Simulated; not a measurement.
# TaSeCl3: one molecule under many settings

Aim: run TaSeCl3 under a spread of inputs, and see what each costs and gives.

The runs use an electronic-structure code, Gaussian basis; the settings change from run to run.

## (1) The molecule

An earlier r2SCAN-D4/def2-SVP relaxation fixed the geometry. Ta takes a core potential in def2 sets; no spin-orbit term is included.

5 atoms, charge 0, spin multiplicity 1.

Atoms are counted from 1 here; the program's logs count them from 0.

Bond lengths: Ta1–Se2 2.283 Å, Ta1–Cl3 2.289 Å, Ta1–Cl4 2.289 Å, Ta1–Cl5 2.289 Å. Angles: Se2–Ta1–Cl3 107.9°, Se2–Ta1–Cl4 107.9°, Se2–Ta1–Cl5 107.9°, Cl3–Ta1–Cl4 111.0°, Cl3–Ta1–Cl5 111.0°, Cl4–Ta1–Cl5 111.0°.

## (2) CAM-B3LYP/def2-SVP

This run has multiplicity 3, atoms shaken by 0.03 Å.

File in.yaml:

```yaml
crystal:
  periodic: [false, false, false]
  atoms:
    - {symbol: Ta, position_ang: [-0.021705, 0.022671, 0.005830]}
    - {symbol: Se, position_ang: [-0.073707, -0.026415, 2.218215]}
    - {symbol: Cl, position_ang: [2.172030, -0.003078, -0.804779]}
    - {symbol: Cl, position_ang: [-1.128626, 1.908978, -0.693204]}
    - {symbol: Cl, position_ang: [-1.069972, -1.859242, -0.722675]}
basis:
  gaussian: {orbitals: def2-SVP}
magnetization: {spin_polarized: true, initial_magnetization: 2}
hamiltonian: {xc: {name: CAM-B3LYP}}
scf: {omitted_lower_state_checks: [starts]}
output: {forces: true}
```

Run with:

```bash
dft run in.yaml --threads 4 --pin off --events-out ev --progress --plain --max-ram 3916MiB
```

Log, cut to the lines that bear on the results:

```text
Functional definition: CAM-B3LYP
  name "CAM-B3LYP"
  cite "Yanai, Tew & Handy, Chem. Phys. Lett. 393, 51 (2004) doi:10.1016/j.cplett.2004.06.011"
  cite "Iikura, Tsuneda, Yanai & Hirao, J. Chem. Phys. 115, 3540 (2001) doi:10.1063/1.1383587"
  cite "Becke, Phys. Rev. A 38, 3098 (1988) doi:10.1103/PhysRevA.38.3098"
  cite "Lee, Yang & Parr, Phys. Rev. B 37, 785 (1988) doi:10.1103/PhysRevB.37.785"
  cite "Vosko, Wilk & Nusair, Can. J. Phys. 58, 1200 (1980) doi:10.1139/p80-159"
[...]
  # Exact exchange under (alpha + beta erf(omega r))/r, Becke's under what is left of 1/r.
[...]
1098 factors; integrals over basis functions are off by at most 7.1e-4 eV
315 factors; integrals over basis functions are off by at most 5.1e-6 eV
[...]
mean field -104456.23373349 eV, -3838.6957867276 hartree, gradient 3.3e-8 eV, S^2 2.004553; 0 other end points of the search recorded, 0 dependent functions left out
[...]
reference -104456.23387106 eV, -3838.6957917831 hartree; 50, 48 occupied and 68, 70 virtual orbitals, 1098 factors
Total energy: -104456.23387106 eV, -3838.6957917831 hartree
Atom 0 at    -0.021705     0.022671     0.005830 Å, force     1.048125     0.227554    -7.132648 eV/Å
Atom 1 at    -0.073707    -0.026415     2.218215 Å, force    -0.199219    -0.131750     6.868415 eV/Å
Atom 2 at     2.172030    -0.003078    -0.804779 Å, force    -0.327448    -0.006939     0.257153 eV/Å
Atom 3 at    -1.128626     1.908978    -0.693204 Å, force    -0.249247     0.416838     0.039343 eV/Å
Atom 4 at    -1.069972    -1.859242    -0.722675 Å, force    -0.272212    -0.505703    -0.032264 eV/Å
Dipole moment:    -0.038496    -0.072789     0.333278 e Å
Checks for a lower state left out: starts
```

It took 47 s on 4 threads of Arm Neoverse V2, shared host; peak memory 0.7 GiB.

Largest force 7.213 eV/Å, dipole 1.65 D, ⟨S²⟩ 2.005.

## (3) B97/def2-mTZVP

Options: coordinates scaled by 0.92, relativity set to scalar, the search for lower states set to light.

File in.yaml:

```yaml
crystal:
  periodic: [false, false, false]
  atoms:
    - {symbol: Ta, position_ang: [-0.000263, 0.000255, -0.032009]}
    - {symbol: Se, position_ang: [0.010653, -0.016177, 2.068667]}
    - {symbol: Cl, position_ang: [2.000324, 0.009449, -0.690137]}
    - {symbol: Cl, position_ang: [-1.008867, 1.739247, -0.659694]}
    - {symbol: Cl, position_ang: [-1.001837, -1.732783, -0.686827]}
basis:
  gaussian: {orbitals: def2-mTZVP}
hamiltonian: {xc: {name: B97}, pseudopotentials: {relativity: scalar}}
scf: {lower_state_search: light}
output: {forces: true}
```

Same command.

Log, cut to the lines that bear on the results:

```text
Functional definition: B97
  name "B97"
  cite "Becke, J. Chem. Phys. 107, 8554 (1997) doi:10.1063/1.475007"
[...]
      + integral(e_c_pw_opposite_spin*poly(b97_u_opposite, cos0, cos1, cos2))
1309 factors; integrals over basis functions are off by at most 2.0e-4 eV
[...]
mean field -105166.97262329 eV, -3864.8149591715 hartree, gradient 1.2e-5 eV, S^2 0.000000; 0 other end points of the search recorded, 0 dependent functions left out
[...]
reference -105166.97264750 eV, -3864.8149600612 hartree; 49, 49 occupied and 89, 89 virtual orbitals, 1309 factors
Total energy: -105166.97264750 eV, -3864.8149600612 hartree
Relativity: scalar
Atom 0 at    -0.000263     0.000255    -0.032009 Å, force    -0.010786     0.017124    -2.186521 eV/Å
Atom 1 at     0.010653    -0.016177     2.068667 Å, force     0.040371    -0.057868     7.408569 eV/Å
Atom 2 at     2.000324     0.009449    -0.690137 Å, force     5.154836     0.024251    -1.767560 eV/Å
Atom 3 at    -1.008867     1.739247    -0.659694 Å, force    -2.601266     4.482212    -1.692231 eV/Å
Atom 4 at    -1.001837    -1.732783    -0.686827 Å, force    -2.583155    -4.465719    -1.762257 eV/Å
Dipole moment:    -0.001578     0.002061    -0.263814 e Å
```

It took 7.5 s on 4 threads of Arm Neoverse V2, shared host.

Largest force 7.409 eV/Å, dipole 1.27 D.

## (4) BLYP/def2-TZVP

File in.yaml:

```yaml
crystal:
  periodic: [false, false, false]
  atoms:
    - {symbol: Ta, position_ang: [-0.000286, 0.000278, -0.034792]}
    - {symbol: Se, position_ang: [0.011579, -0.017584, 2.248551]}
    - {symbol: Cl, position_ang: [2.174265, 0.010271, -0.750149]}
    - {symbol: Cl, position_ang: [-1.096595, 1.890485, -0.717058]}
    - {symbol: Cl, position_ang: [-1.088953, -1.883460, -0.746551]}
basis:
  gaussian: {orbitals: def2-TZVP}
hamiltonian: {xc: {name: BLYP}}
```

Launched as before.

Log:

```text
Functional definition: BLYP
  name "BLYP"
  cite "Becke, Phys. Rev. A 38, 3098 (1988) doi:10.1103/PhysRevA.38.3098"
  cite "Lee, Yang & Parr, Phys. Rev. B 37, 785 (1988) doi:10.1103/PhysRevB.37.785"
  parameter beta = 0.0042
  parameter a = 0.04918
  parameter b = 0.132
  parameter c = 0.2533
  parameter d = 0.349
  exchange = b88_x(beta = beta)
  correlation = lyp_c(a = a, b = b, c = c, d = d)
1492 factors; their error is unknown
mean field evaluation 1: about -104476.6593 eV, gradient 2.8e1 eV
mean field evaluation 2: about -104461.6239 eV, gradient 8.3e1 eV
mean field evaluation 4: about -104478.0456 eV, gradient 1.4e1 eV
mean field evaluation 8: about -104478.5447 eV, gradient 2.0e-1 eV
mean field evaluation 16: about -104478.5113 eV, gradient 1.3e-4 eV
mean field -104478.51128758 eV, -3839.5144717400 hartree, gradient 4.0e-5 eV, S^2 0.000000; 0 other end points of the search recorded, 0 dependent functions left out
reference -104478.51166789 eV, -3839.5144857162 hartree; 49, 49 occupied and 150, 150 virtual orbitals, 1492 factors
Total energy: -104478.51166789 eV, -3839.5144857162 hartree
```

Run time: 2.3 s. Hardware: 4 threads of Arm Neoverse V2, shared host.

## (5) LC-wPBE/def2-SVP

Options: multiplicity 3.

in.yaml: that of step 4 with these lines changed.

```diff
@@ -9,3 +9,6 @@
 basis:
-  gaussian: {orbitals: def2-TZVP}
-hamiltonian: {xc: {name: BLYP}}
+  gaussian: {orbitals: def2-SVP}
+magnetization: {spin_polarized: true, initial_magnetization: 2}
+hamiltonian: {xc: {name: LC-wPBE}}
+scf: {omitted_lower_state_checks: [starts]}
+output: {forces: true}
```

Same command.

Log, cut to the lines that bear on the results:

```text
Functional definition: LC-wPBE
  name "LC-wPBE"
  cite "Vydrov & Scuseria, J. Chem. Phys. 125, 234109 (2006) doi:10.1063/1.2409292"
  cite "Heyd & Scuseria, J. Chem. Phys. 120, 7274 (2004) doi:10.1063/1.1668634"
  cite "Ernzerhof & Perdew, J. Chem. Phys. 109, 3313 (1998) doi:10.1063/1.476928"
  cite "Perdew, Burke & Ernzerhof, Phys. Rev. Lett. 77, 3865 (1996) doi:10.1103/PhysRevLett.77.3865"
  parent pbe
[...]
1235 factors; their error is unknown
367 factors; integrals over basis functions are off by at most 1.1e-5 eV
[...]
mean field -104434.45032853 eV, -3837.8952613606 hartree, gradient 1.7e-8 eV, S^2 2.006220; 0 other end points of the search recorded, 0 dependent functions left out
[...]
reference -104434.45032854 eV, -3837.8952613609 hartree; 50, 48 occupied and 68, 70 virtual orbitals, 1235 factors
Total energy: -104434.45032854 eV, -3837.8952613609 hartree
Atom 0 at    -0.000286     0.000278    -0.034792 Å, force    -0.016876     0.024169    -4.553777 eV/Å
Atom 1 at     0.011579    -0.017584     2.248551 Å, force     0.009496    -0.011856     4.344392 eV/Å
Atom 2 at     2.174265     0.010271    -0.750149 Å, force     0.091691    -0.088525     0.058163 eV/Å
Atom 3 at    -1.096595     1.890485    -0.717058 Å, force    -0.115717     0.200955     0.092694 eV/Å
Atom 4 at    -1.088953    -1.883460    -0.746551 Å, force     0.031407    -0.124744     0.058528 eV/Å
Dipole moment:     0.016873    -0.029055     0.258327 e Å
Checks for a lower state left out: starts
```

Run time: 22 s. Hardware: 4 threads of Arm Neoverse V2, shared host.

Largest force 4.554 eV/Å, dipole 1.25 D, ⟨S²⟩ 2.006.

## (6) All runs side by side

```csv
level,charge,multiplicity,geometry,functions,energy (eV),time
CAM-B3LYP/def2-SVP,0,3,shaken,118,-104456.234,47 s
B97/def2-mTZVP,0,1,scaled,138,-105166.973,7.5 s
BLYP/def2-TZVP,0,1,relaxed,199,-104478.512,2.3 s
LC-wPBE/def2-SVP,0,3,relaxed,118,-104434.450,22 s
```

## (7) What came out

| quantity | value |
| --- | --- |
| runs | 4 |
| quickest | BLYP/def2-TZVP, 2.3 s |
| slowest | CAM-B3LYP/def2-SVP, 47 s |

What this shows: The runs differ in state or geometry as well as level, so their energies can't be set against each other. CAM-B3LYP/def2-SVP took 20 times as long as BLYP/def2-TZVP. The jobs differ in tasks and options as well as level.
